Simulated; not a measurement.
# GaHCl₂ (singlet): inputs that go wrong at distance Cl1–Ga2 = 2.129 Å

1 input is run for GaHCl₂ (singlet) as typed; the log has to tell whether the result can be used and what must change.

The runs use an electronic-structure code, Gaussian basis; the settings change from run to run.

47 further runs of the same task are left out: 12 for a known fault of the program, 3 for a mislabelled method, 29 that didn't finish, 3 set aside as unsound or not needed.

**1. What is computed**

The geometry derives from a PBE0/def2-TZVP stationary point (not a proven minimum). One bond is set to the value named and the two fragments are kept rigid. No spin-orbit coupling is included. The filled d shell of Ga may be among the frozen orbitals whatever the setting's name suggests; the logs give the count.

4 atoms, charge 0, spin multiplicity 1.

Atoms are counted from 1 here; the program's logs count them from 0.

Bond lengths: Cl1–Ga2 2.129 Å, Ga2–Cl3 2.129 Å, Ga2–H4 1.545 Å. Angles: Cl1–Ga2–Cl3 115.3°, Cl1–Ga2–H4 122.3°, Cl3–Ga2–H4 122.3°.

**2. Attempt 1**

Contents of in.yaml:

```yaml
crystal:
  periodic: [false, false, false]
  atoms:
    - {symbol: Cl, position_ang: [0.000000, -0.579616, 1.798512]}
    - {symbol: Ga, position_ang: [0.000000, 0.559032, 0.000000]}
    - {symbol: Cl, position_ang: [0.000000, -0.579616, -1.798512]}
    - {symbol: H, position_ang: [0.000000, 2.104198, 0.000000]}
basis:
  gaussian: {orbitals: cc-pVDZ}
correlation: {method: sc_nevpt2, electrons: all, active_space: {window: {electrons: 6, orbitals: 2}}}
```

Launch:

```console
$ dft run in.yaml --threads 1 --pin off --events-out ev --progress --plain --max-ram 2393MiB
```

The program printed:

```text
Functional definition: HF
  name "HF"
  cite "Fock, Z. Phys. 61, 126 (1930) doi:10.1007/BF01340294"
  parent pbe
  exchange = exact_x
  correlation = 0
758 factors; integrals over basis functions are off by at most 8.9e-4 eV
mean field evaluation 1: about -77358.6848 eV, gradient 1.7e1 eV
mean field evaluation 2: about -77358.6939 eV, gradient 1.7e1 eV
mean field evaluation 4: about -77359.8290 eV, gradient 1.2e0 eV
mean field evaluation 8: about -77359.8380 eV, gradient 3.2e-4 eV
mean field -77359.83797166 eV, -2842.9216090770 hartree, gradient 1.2e-6 eV, S^2 0.000000; 0 other end points of the search recorded, 0 dependent functions left out
reference -77359.83797166 eV, -2842.9216090770 hartree; 33, 33 occupied and 35, 35 virtual orbitals, 758 factors
Error: 6 electrons in 2 orbitals form no window around the highest filled level of the reference
```

Run time: 5 s. Hardware: 1 thread of Intel Xeon at 2.50GHz, shared host.

**Diagnosis.** The run stopped with an error. The active window can't be built from these electrons and orbitals. To mend it, choose counts that fit the spin, the electrons and the basis.

**3. How the runs ended**

```
attempt                level                ended                                                               cause  time
      1  NEVPT2(6,2)/cc-pVDZ  stopped by an error  the active window can't be built from these electrons and orbitals   5 s
```

1 stopped by an error.
